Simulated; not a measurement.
Relaxation of a periodic cell of 17 atoms, Be$_{8}$GeO$_{8}$ (host BeO, host structure P4_2/mnm, interstitial Ge), to a largest force component of 0.03 eV/Å in at most 60 steps.

Computed with DFT PBE, scalar-relativistic, plane waves, PAW. Settings: PAW set soft_1, cutoff 420 eV, k mesh 3x3x3, fermi-dirac smearing 0.02 eV, no spin polarisation.

```xyz
17
Lattice="4.6086 0.0000 0.0000 0.0000 4.6086 0.0000 0.0000 0.0000 5.3705" Properties=species:S:1:pos:R:3:forces:R:3
Be 1.504 3.104 0.000 2.18 2.89 2.85
Be 3.809 3.809 1.343 0.11 0.09 0.68
Be 0.800 0.800 1.343 -0.15 -0.12 0.88
Be 3.104 1.504 0.000 -2.71 -2.73 3.71
O 1.435 1.435 0.000 7.45 -4.42 1.88
O 0.869 3.739 1.343 0.41 1.18 0.89
O 3.739 0.869 1.343 -0.62 -1.59 1.40
O 3.174 3.174 0.000 -7.14 4.58 1.33
Be 1.504 3.104 2.685 0.01 -0.11 -0.78
Be 3.809 3.809 4.028 -2.50 2.32 -2.50
Be 0.800 0.800 4.028 4.39 -4.70 -4.19
Be 3.104 1.504 2.685 -0.20 0.07 -1.17
O 1.435 1.435 2.685 1.92 -0.83 -1.56
O 0.869 3.739 4.028 4.24 7.50 -1.33
O 3.739 0.869 4.028 -5.81 -9.07 -2.26
O 3.174 3.174 2.685 -1.50 0.62 -1.01
Ge 0.003 2.224 4.642 -0.08 4.31 1.18
```

**Question.** Where does it end, and by what steps?

**Answer.** It converged. Limits of this set-up: a small cell, in which the defect meets its images. After 17 steps the energy has fallen by 11.446 eV; Be11 moved furthest, 0.89 Å. The start is strongly strained (largest force component 9 eV/Å), so its close contacts needn't be bonds. Parted: O8–Ge17 (1.87 → 2.60 Å). Joined: Be1–Be3 (2.76 → 2.07 Å), Be1–Be11 (2.76 → 2.25 Å), Be11–Be12 (2.76 → 2.10 Å).

```tsv
step	energy less start (eV)	largest force component (eV/Å)	accepted
0	0.0000	9.069	yes
1	-4.7575	4.568	yes
2	-7.8062	1.671	yes
3	-8.9759	1.228	yes
4	-9.6857	1.040	yes
5	-10.0692	1.149	yes
6	-10.4821	0.902	yes
7	-10.6170	0.896	yes
8	-10.7318	0.720	yes
9	-10.9728	1.096	yes
10	-11.2368	0.678	yes
11	-11.2113	2.020	no
12	-11.4020	0.436	yes
13	-11.4340	0.230	yes
14	-11.4058	0.423	no
15	-11.4447	0.078	yes
16	-11.4456	0.043	yes
17	-11.4459	0.015	yes
```

```xyz
17
Lattice="4.6086 0.0000 0.0000 0.0000 4.6086 0.0000 0.0000 0.0000 5.3705" Properties=species:S:1:pos:R:3
Be 1.458 3.916 0.073
Be 3.697 3.813 1.419
Be 0.738 0.667 1.456
Be 3.010 1.624 0.188
O 1.582 0.885 0.180
O 0.692 3.632 1.433
O 3.806 0.844 1.387
O 2.856 3.295 0.127
Be 1.423 2.959 2.677
Be 3.676 3.879 4.081
Be 1.626 0.717 3.695
Be 3.202 1.572 2.599
O 1.681 1.413 2.321
O 0.801 3.980 3.908
O 3.227 0.755 3.973
O 3.114 3.184 2.766
Ge 0.283 1.958 4.582
```

Whether the end is a true minimum wasn't checked by a vibrational analysis.

Time of the run: 90 s on 1 thread of Intel(R) Xeon(R) Platinum 8488C (Sapphire Rapids) (shared host), peak memory 0.4 GiB.
